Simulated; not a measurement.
# InSe: response to strain

InSe is deformed so: equal xx and yy strain of -3 %. What stress and forces result, by LAPW, PAW and all-electron datasets made for the crystal?

A COD entry behind a cell of this session may itself be a prediction, so a difference from it is no test against experiment.

Method: DFT PBEsol, scalar-relativistic.

### Step 1. Starting point

Symmetry: R3m, No. 160, trigonal system. The conventional cell has a = 4.000 Å, b = 4.000 Å, c = 24.950 Å, α = 90.00°, β = 90.00°, γ = 120.00°. Around In (site symmetry 3m) lie 3 Se at 2.64 Å and 1 In at 2.80 Å. Se (site symmetry 3m) has 3 In at 2.64 Å as nearest neighbours.

Coordinates:

```
CELL_PARAMETERS angstrom
2.00000 1.15470 8.31667
-2.00000 1.15470 8.31667
0.00000 -2.30940 8.31667
ATOMIC_POSITIONS crystal
In 0.00000 0.00000 0.00000
In 0.11220 0.11220 0.11220
Se 0.61550 0.61550 0.61550
Se 0.83000 0.83000 0.83000
```

Atoms are numbered in the order of the input: In1, In2, Se3, Se4.

### Step 2. The deformed structure

Space group R3m before, R3m after.

### Step 3. All-electron LAPW

File input.yaml:

```yaml
crystal:
  lattice:
    - [1.9399996608, 1.1200593264, 8.31667]
    - [-1.9399996608, 1.1200593264, 8.31667]
    - [0.0, -2.2401186528, 8.31667]
  atoms:
    - { symbol: In, position: [0.0, 0.0, 0.0] }
    - { symbol: In, position: [0.1122, 0.1122, 0.1122] }
    - { symbol: Se, position: [0.6155, 0.6155, 0.6155] }
    - { symbol: Se, position: [0.83, 0.83, 0.83] }
kpoints:
  mp_grid: { grid: [7, 7, 7] }
  band_path:
    path:
      - [0.0, 0.0, 0.0]
      - [-0.5, -0.5, -0.5]
      - [-0.5, -0.1787584917, -0.8212415083]
      - [-0.1787584917, 0.1787584917, -0.5]
      - [0.0, 0.0, -0.5]
      - [0.0, 0.0, 0.0]
      - [0.0, 0.3393792459, -0.3393792459]
      - [-0.3393792459, 0.0, -0.6606207541]
      - [-0.5, 0.0, -0.5]
    npoints: 5
scf:
  occupations: { method: fermi_dirac, width: 0.01 }
hamiltonian:
  xc: pbesol
  pseudopotentials: { kind: all_electron, lapw: { basis_error: 0.001 } }
output:
  forces: true
  stress: true
  eigenvalues: true
```

Started as:

```sh
dft run input.yaml --threads 1 --pin off --max-ram 6144MiB --backend cpu --events-out ev --progress --plain --runs-dir out
```

The log of the run (excerpt; [...] marks lines left out):

```text
LAPW: plane waves up to 8.699 Å⁻¹, error target 1.0e-3 eV per atom; small_component_spin mean_spin; Se in spheres of 1.240 Å, 24 of its electrons in bands, Dirac shells []; In in spheres of 1.337 Å, 21 of its electrons in bands, Dirac shells []
[...]
Pseudopotentials: kind: all_electron
Pseudopotential: In, LAPW, valence charge 21, Koelling and Harmon's equation, gaussian nucleus
Pseudopotential: Se, LAPW, valence charge 24, Koelling and Harmon's equation, gaussian nucleus
Functional definition: PBEsol
[...]
Crystal: 4 atoms, lattice volume = 108.428 Å³
Basis set: ecut = 288.33307646897896 eV, 1199 PW (Γ), FFT grids on a1−a3, a2−a3, a3, exchange–correlation at level 2
Bands: 54, of which v1, the nominal top of the filled ones, is band 45 counted from 1 (44 counted from 0)
Symmetry: 6 space group operations
Space group: R3m (ITA 160), of the structure as read, at distance tolerance 4.8e-5 Å
k-points: 44 of 343 (time reversal used)
[...]
SCF iter   1: F=—  HF=-452110.983000 eV  |F-HF|=—  |Δ(HF+E_count)|=         —  Δρ=2.56e-2  dr2=1.35e0  ethr=1.50e-3  ⟨swp⟩=2.0  Hψ=15097  notcnv=0
[...]
the basis was enlarged: its passes take 502.2 KiB over the memory plan, 1 of 1 planned eigensolver slots
[...]
SCF iter   9: F=-452110.552598 eV  HF=-452110.552598 eV  |F-HF|=2.97e-8  |Δ(HF+E_count)|=   1.14e-6  Δρ=7.06e-6  dr2=8.51e-8  ethr=7.94e-10  ⟨swp⟩=3.0  Hψ=7211  notcnv=0
[...]
NSCF: frozen V_eff on 41 k-points
SCF converged after 9 iterations
Free energy (F): -452110.552598 eV
[...]
E sigma→0 (E₀):  -452110.552598 eV
Fermi energy:    10.286675 eV
[...]
--- Forces (eV/Å), atoms counted from 1 ---
  atom   1  In     0.00000000    -0.00000000     0.70055082
  atom   2  In    -0.00000000     0.00000000    -0.69467500
  atom   3  Se     0.00000000     0.00000000    -0.50367508
  atom   4  Se     0.00000000     0.00000000     0.49779242
[...]
--- Stress (GPa, compression-positive) ---
        5.100169       0.000000       0.000000
        0.000000       5.100169      -0.000000
        0.000000      -0.000000       2.016780
  P = ⅓ Tr σ = 4.0724 GPa (40.724 kbar)
--- Band table (eV; the first three rows and the last of 44) ---
[...]
```

Wall time 2.2 min (1 thread of Arm Neoverse V2, shared host); peak memory 0.59 GiB.

In short: pressure 4.07 GPa; gap 0.67 eV, direct at T; largest force 0.701 eV/Å.

### Step 4. Frozen-core PAW

File input.yaml:

```yaml
crystal:
  lattice:
    - [1.9399996608, 1.1200593264, 8.31667]
    - [-1.9399996608, 1.1200593264, 8.31667]
    - [0.0, -2.2401186528, 8.31667]
  atoms:
    - { symbol: In, position: [0.0, 0.0, 0.0] }
    - { symbol: In, position: [0.1122, 0.1122, 0.1122] }
    - { symbol: Se, position: [0.6155, 0.6155, 0.6155] }
    - { symbol: Se, position: [0.83, 0.83, 0.83] }
kpoints:
  mp_grid: { grid: [7, 7, 7] }
scf:
  occupations: { method: fermi_dirac, width: 0.01 }
hamiltonian:
  xc: pbesol
  pseudopotentials: { kind: paw }
output:
  forces: true
  stress: true
  eigenvalues: true
  efg: { contact_densities: true }
```

Started as:

```sh
dft run input.yaml --threads 1 --pin off --max-ram 6144MiB --backend cpu --events-out ev --progress --plain --runs-dir out
```

The log of the run (excerpt; [...] marks lines left out):

```text
[...]
In: output.efg is read without spin–orbit coupling, which moves field gradients at and beside such atoms by some per cent and up to a factor of two; PAW files take it under magnetization.noncollinear and magnetization.spin_orbit
[...]
Pseudopotentials: kind: paw
Pseudopotential: In, paw, valence charge 13, recommended cutoff 420 eV (normal)
Pseudopotential: Se, paw, valence charge 16, recommended cutoff 420 eV (normal)
Functional definition: PBEsol
[...]
Crystal: 4 atoms, lattice volume = 108.428 Å³
Basis set: ecut = 420 eV, 2151 PW (Γ), FFT grids on a1−a3, a2−a3, a3, exchange–correlation on 54×54×120 points (8 copies of the dense FFT grid, shifted against one another)
Bands: 35, of which v1, the nominal top of the filled ones, is band 29 counted from 1 (28 counted from 0)
Symmetry: 6 space group operations
[...]
--- Stress (GPa, compression-positive) ---
        5.087992       0.000000       0.000000
        0.000000       5.087992      -0.000000
        0.000000      -0.000000       2.004910
  P = ⅓ Tr σ = 4.0603 GPa (40.603 kbar)
--- PAW observables at the nuclei: V_zz in 10²¹ V/m², potentials from the cell's mean, atoms counted from 1 ---
  atom   1  In V_zz =   -10.354120   η = 0.0000   by run symmetry: allowed
            electrostatic potential = -7936.844265 V   contact ρ = 1131362.803624 e/Å³
  atom   2  In V_zz =   -10.357411   η = 0.0000   by run symmetry: allowed
            electrostatic potential = -7936.845809 V   contact ρ = 1131362.739365 e/Å³
  atom   3  Se V_zz =    -4.223870   η = 0.0000   by run symmetry: allowed
            electrostatic potential = -4710.744454 V   contact ρ = 262402.720871 e/Å³
  atom   4  Se V_zz =    -4.600688   η = 0.0000   by run symmetry: allowed
            electrostatic potential = -4710.745106 V   contact ρ = 262402.509943 e/Å³
--- Band table (eV; the first three rows and the last of 44) ---
[...]
```

Wall time 15 s (1 thread of Arm Neoverse V2, shared host); peak memory 0.45 GiB.

In short: pressure 4.06 GPa; gap on the k mesh 0.94 eV (an odd mesh misses the zone boundary); largest force 0.701 eV/Å; Vzz In1 -10.35 (η = 0.00), In2 -10.36 (η = 0.00), Se3 -4.22 (η = 0.00), Se4 -4.60 (η = 0.00) (10²¹ V/m²).

### Step 5. Datasets made for this crystal

Edit input.yaml of step 4 so:

```diff
@@ -16,3 +16,3 @@
   xc: pbesol
-  pseudopotentials: { kind: paw }
+  pseudopotentials: { kind: all_electron, datasets: crystal }
 output:
```

Started as:

```sh
dft run input.yaml --threads 1 --pin off --max-ram 6144MiB --backend cpu --events-out ev --progress --plain --runs-dir out
```

The log of the run:

```text
basis.fft_grid_basis auto: the FFT boxes are laid along the combinations [[1, 0, -1], [0, 1, -1], [0, 0, 1]] of the cell's own vectors, 3.880, 3.880 and 8.613 Å long. The dense box has 20×20×45 points. Along the cell's own vectors, as sized, it would have 45×45×45, 5.06 times as many. Of the 6 symmetry operations that the crystal satisfies within crystal.symmetry.tolerance (time reversal apart; of a slab, those that keep its plane) the dense box along the cell's own vectors carries 6, and the one as laid loses 4 of those. basis.fft_grid_basis: typed keeps the cell's own vectors: state it where this run's energies or levels are differenced outside the engine with another run's, or held beside a run that keeps those vectors.
hamiltonian.pseudopotentials.datasets: crystal makes datasets for this crystal and solves the spheres of its atoms anew in each pass: cutoff 240.0 eV, the density's 960.0 eV; for an error of 0.50 meV an atom under PBE, 2.0 meV for the cell; an energy difference from a run of another recipe may be off by several times the error for the cell, under r2SCAN by more, where some 0.1 meV an atom stays at smaller errors; Se in spheres of 1.201 Å, 6 of its electrons in bands, 10 on its site; In in spheres of 1.376 Å, 13 of its electrons in bands, 8 on its site; only band paths and densities of states list, in semicore columns, the levels of the semicore shells that are solved separately: 3d of Se, 4s of In, 4p of In
In: output.efg is read without spin–orbit coupling, which moves field gradients at and beside such atoms by some per cent and up to a factor of two; PAW files take it under magnetization.noncollinear and magnetization.spin_orbit
Engine: dft
Pseudopotentials: kind: all_electron
Pseudopotential: In, paw, valence charge 21, recommended cutoff 240 eV (normal), Koelling and Harmon's equation, gaussian nucleus
Pseudopotential: Se, paw, valence charge 16, recommended cutoff 240 eV (normal), Koelling and Harmon's equation, gaussian nucleus
Functional definition: PBEsol
  exchange = pbesol_x
  correlation = pbesol_c
Crystal: 4 atoms, lattice volume = 108.428 Å³
Basis set: ecut = 240 eV, 897 PW (Γ), FFT grids on a1−a3, a2−a3, a3, exchange–correlation on 40×40×90 points (8 copies of the dense FFT grid, shifted against one another)
Bands: 23, of which v1, the nominal top of the filled ones, is band 19 counted from 1 (18 counted from 0)
Symmetry: 6 space group operations
Space group: R3m (ITA 160), of the structure as read, at distance tolerance 4.8e-5 Å
k-points: 44 of 343 (time reversal used)
Non-local potential: In, projectors of the file, l = 0: 1, l = 1: 1, l = 2: 2
Non-local potential: Se, projectors of the file, l = 0: 1, l = 1: 1
PAW form: soft (Blöchl's): semilocal exchange-correlation on the pseudo side does not see the compensation charge
PAW one-centre angular grid: In, 590 points (default); XC on its mesh's 1869 points in the sphere
PAW one-centre angular grid: Se, 110 points (default); XC on its mesh's 1857 points in the sphere
Initial density: superposition of atomic densities (neutral atoms: chi_scale 0, normalization atom)
Initial wavefunctions: pseudopotential atomic-orbital guess
Functional: x = pbesol(κ = 0.804, μ = 0.12345679012345678), c = pbesol(β = 0.046)
iter 1 solved again at ethr=4.28e-3 eV; its pass at ethr=1.00e-1 eV (dr2=1.63e0 eV) is discarded
SCF iter   1: F=—  HF=-452110.915115 eV  |F-HF|=—  |Δ(HF+E_count)|=         —  Δρ=2.84e-2  dr2=1.60e0  ethr=4.28e-3  ⟨swp⟩=3.0  Hψ=5099  notcnv=0
preconditioner: auto → Resta (q_TF=auto, 2.291 Å⁻¹)  ε∞=3.8  [insulator: Δε(μ)=1.058 eV  Ē_g=13.026 eV  σ=0.010 eV  W_gap=1.00  n_scr=30 (ndim 8)  ℏωp=22.0 eV  f_vac=0.002  D(μ)=0.00/eV (n_scr^D=0)  ε∞_Penn≈3.8]
SCF iter   2: F=—  HF=-452110.606354 eV  |F-HF|=—  |Δ(HF+E_count)|=   3.09e-1  Δρ=1.42e-2  dr2=2.58e-1  ethr=4.20e-3  ⟨swp⟩=3.1  Hψ=2343  notcnv=0
SCF iter   3: F=—  HF=-452110.553511 eV  |F-HF|=—  |Δ(HF+E_count)|=   5.28e-2  Δρ=4.83e-3  dr2=3.19e-2  ethr=6.79e-4  ⟨swp⟩=3.1  Hψ=2220  notcnv=0  defer=3
iter 4 solved again at ethr=5.28e-6 eV; its pass at ethr=8.40e-5 eV (dr2=2.01e-3 eV) is discarded
SCF iter   4: F=—  HF=-452110.553097 eV  |F-HF|=—  |Δ(HF+E_count)|=   4.15e-4  Δρ=1.31e-3  dr2=2.03e-3  ethr=5.28e-6  ⟨swp⟩=2.3  Hψ=5140  notcnv=0  defer=14
SCF iter   5: F=—  HF=-452110.553583 eV  |F-HF|=—  |Δ(HF+E_count)|=   4.86e-4  Δρ=5.63e-4  dr2=4.15e-4  ethr=5.28e-6  ⟨swp⟩=3.3  Hψ=2155  notcnv=0  defer=12
SCF iter   6: F=—  HF=-452110.553928 eV  |F-HF|=—  |Δ(HF+E_count)|=   3.45e-4  Δρ=1.93e-4  dr2=5.38e-5  ethr=1.09e-6  ⟨swp⟩=3.2  Hψ=2609  notcnv=0  defer=8
SCF iter   7: F=—  HF=-452110.553923 eV  |F-HF|=—  |Δ(HF+E_count)|=   4.39e-6  Δρ=6.17e-5  dr2=4.13e-6  ethr=1.41e-7  ⟨swp⟩=3.1  Hψ=2753  notcnv=0  defer=6
SCF iter   8: F=—  HF=-452110.553921 eV  |F-HF|=—  |Δ(HF+E_count)|=   2.46e-6  Δρ=2.43e-5  dr2=1.07e-6  ethr=1.09e-8  ⟨swp⟩=3.1  Hψ=2681  notcnv=0  defer=6
SCF iter   9: F=—  HF=-452110.553923 eV  |F-HF|=—  |Δ(HF+E_count)|=   1.86e-6  Δρ=8.87e-6  dr2=1.12e-7  ethr=2.83e-9  ⟨swp⟩=3.1  Hψ=2263  notcnv=0  defer=4
SCF iter  10: F=-452110.553923 eV  HF=-452110.553923 eV  |F-HF|=4.19e-9  |Δ(HF+E_count)|=   1.20e-7  Δρ=2.06e-6  dr2=6.13e-9  ethr=2.95e-10  ⟨swp⟩=3.1  Hψ=2175  notcnv=0  defer=4
SCF 1 converged in 10 iterations: F = -452110.553918 eV  dr2 = 6.13e-9
  Residual-converged pass: ⟨swp⟩=3.0  Hψ=2485  notcnv=0  max |occ|·‖R‖ = 6.3e-6 eV (tolerance 6.7e-6 eV)  dr2=6.57e-9  dr2_onsite=2.69e-9  max |Δocc| = 0.0e0
SCF converged after 10 iterations
Free energy (F): -452110.553918 eV
Harris-Foulkes:  -452110.553918 eV  (|F-HF|=4.19e-9)
Internal energy: -452110.553918 eV  (E = F + TS)
E sigma→0 (E₀):  -452110.553918 eV
Past the cutoff: the bands carry plane waves up to 1.75 times it, of which those up to 1.5 times it add -0.000317 eV an atom, each by itself; the spheres take 0.000496 eV an atom off the energy for waves past 1.75 times it
By the cutoff:   a pressure is off by up to 0.008 GPa (1.2 times the spheres' own share and the shells' term, over an atom's volume, and 0.004 GPa: a bound that held against runs at twice the plane waves)
Past the cutoffs: a stress includes 0.0023 GPa for waves and charges beyond them, in addition to the slope of what the spheres take
In the spheres:  the bands' charges fall short by 6.0e-7 e at most (sound up to 1e-3), those of shells solved beside the bands by 5.1e-8 e (sound up to 5e-4)
Fermi energy:    10.286665 eV
--- Per-component energies (eV) ---
  The terms above E_closure are by the made datasets' own strengths, without shells solved beside the bands.
--- Forces (eV/Å), atoms counted from 1 ---
  atom   1  In     0.00000000    -0.00000000     0.70074058
  atom   2  In    -0.00000000     0.00000000    -0.69485994
  atom   3  Se    -0.00000000     0.00000000    -0.50393216
  atom   4  Se     0.00000000    -0.00000000     0.49805182
  max |Σ_I F_I| component: 3.07e-7 eV/Å
--- Stress (GPa, compression-positive) ---
        5.097438       0.000000       0.000000
        0.000000       5.097438      -0.000000
        0.000000      -0.000000       2.013768
  P = ⅓ Tr σ = 4.0695 GPa (40.695 kbar)
  It holds what live shells' own plane waves past their cutoff add
--- PAW observables at the nuclei: V_zz in 10²¹ V/m², potentials from the cell's mean, atoms counted from 1 ---
  atom   1  In V_zz =   -10.385470   η = 0.0000   by run symmetry: allowed
            electrostatic potential = -7934.856903 V   contact ρ = 1131292.875264 e/Å³
  atom   2  In V_zz =   -10.380328   η = 0.0000   by run symmetry: allowed
            electrostatic potential = -7934.858363 V   contact ρ = 1131292.808698 e/Å³
  atom   3  Se V_zz =    -4.311252   η = 0.0000   by run symmetry: allowed
            electrostatic potential = -4709.092847 V   contact ρ = 262470.696647 e/Å³
  atom   4  Se V_zz =    -4.690707   η = 0.0000   by run symmetry: allowed
            electrostatic potential = -4709.093331 V   contact ρ = 262470.485853 e/Å³
--- Band table (eV; the first three rows and the last of 44) ---
  k-point 0: bands = ["-4.8423", "-4.6571", "-4.6571", "-4.5801", "-4.5801", "-4.5387", "-4.5387", "-4.4263", "-4.3631", "-4.3631", "-3.9901", "-3.4692", "3.3012", "6.4007", "8.2051", "8.7282", "8.7282", "8.8600", "8.8600", "11.9904"]
  k-point 1: bands = ["-4.8798", "-4.7445", "-4.7194", "-4.6501", "-4.5613", "-4.5467", "-4.5278", "-4.4192", "-4.3649", "-4.3057", "-3.6890", "-3.2360", "3.4855", "6.0430", "7.4149", "8.1359", "8.4416", "8.6199", "8.7105", "12.3867"]
  k-point 2: bands = ["-5.0160", "-4.8968", "-4.7598", "-4.6434", "-4.5639", "-4.5200", "-4.4936", "-4.4340", "-4.3674", "-4.2357", "-3.0704", "-2.7093", "3.7713", "5.0266", "5.9600", "7.7413", "7.9307", "8.1170", "8.8062", "11.7420"]
  k-point 43: bands = ["-4.8668", "-4.7493", "-4.7324", "-4.6504", "-4.5611", "-4.5466", "-4.5279", "-4.4267", "-4.3647", "-4.3056", "-3.5268", "-3.4063", "3.8581", "5.3638", "7.5246", "7.7011", "8.3675", "8.7046", "9.8085", "11.7078"]
```

Run time: 28 s. Hardware: 1 thread of Arm Neoverse V2, shared host; peak memory 0.8 GiB.

Result: pressure 4.07 GPa; gap on the k mesh 0.95 eV (an odd mesh misses the zone boundary); largest force 0.701 eV/Å; Vzz In1 -10.39 (η = 0.00), In2 -10.38 (η = 0.00), Se3 -4.31 (η = 0.00), Se4 -4.69 (η = 0.00) (10²¹ V/m²).

### Step 6. Side by side

Stress (GPa, compression positive):

| method | xx | yy | zz | yz | xz | xy |
| --- | --- | --- | --- | --- | --- | --- |
| LAPW | 5.10 | 5.10 | 2.02 | 0.00 | 0.00 | 0.00 |
| PAW | 5.09 | 5.09 | 2.00 | 0.00 | 0.00 | 0.00 |
| crystal datasets | 5.10 | 5.10 | 2.01 | 0.00 | 0.00 | 0.00 |

Forces (eV/Å):

| atom | LAPW x | LAPW y | LAPW z | PAW x | PAW y | PAW z | crystal datasets x | crystal datasets y | crystal datasets z |
| --- | --- | --- | --- | --- | --- | --- | --- | --- | --- |
| In1 | 0.000 | 0.000 | 0.701 | 0.000 | 0.000 | 0.701 | 0.000 | 0.000 | 0.701 |
| In2 | 0.000 | 0.000 | -0.695 | 0.000 | 0.000 | -0.695 | 0.000 | 0.000 | -0.695 |
| Se3 | 0.000 | 0.000 | -0.504 | 0.000 | 0.000 | -0.503 | 0.000 | 0.000 | -0.504 |
| Se4 | 0.000 | 0.000 | 0.498 | 0.000 | 0.000 | 0.497 | 0.000 | 0.000 | 0.498 |

| method | pressure (GPa) | gap on the k mesh (eV) | largest force (eV/Å) | Vzz In1 (10²¹ V/m²) | Vzz In2 (10²¹ V/m²) | Vzz Se3 (10²¹ V/m²) | SCF cycles, all passes |
| --- | --- | --- | --- | --- | --- | --- | --- |
| LAPW | 4.07 | 0.94 | 0.701 | – | – | – | 9 |
| PAW | 4.06 | 0.94 | 0.701 | -10.35 | -10.36 | -4.22 | 7 |
| crystal datasets | 4.07 | 0.95 | 0.701 | -10.39 | -10.38 | -4.31 | 10 |

### Step 7. Outcome

```
                                 quantity                                           value
                                 pressure  LAPW 4.07, PAW 4.06, crystal datasets 4.07 GPa
largest shear or deviatoric stress (LAPW)                                        2.06 GPa
```

What this shows: The largest part of the stress beyond the pressure is 2.06 GPa in size, in the zz component; the atoms are carried along and not relaxed. No run of the undeformed cell stands beside it, so the pressure holds what the given cell had before the change. PAW: stress within 0.01 GPa of LAPW, forces within 1 meV/Å. Crystal datasets: stress within 0.01 GPa of LAPW, forces within 1 meV/Å.
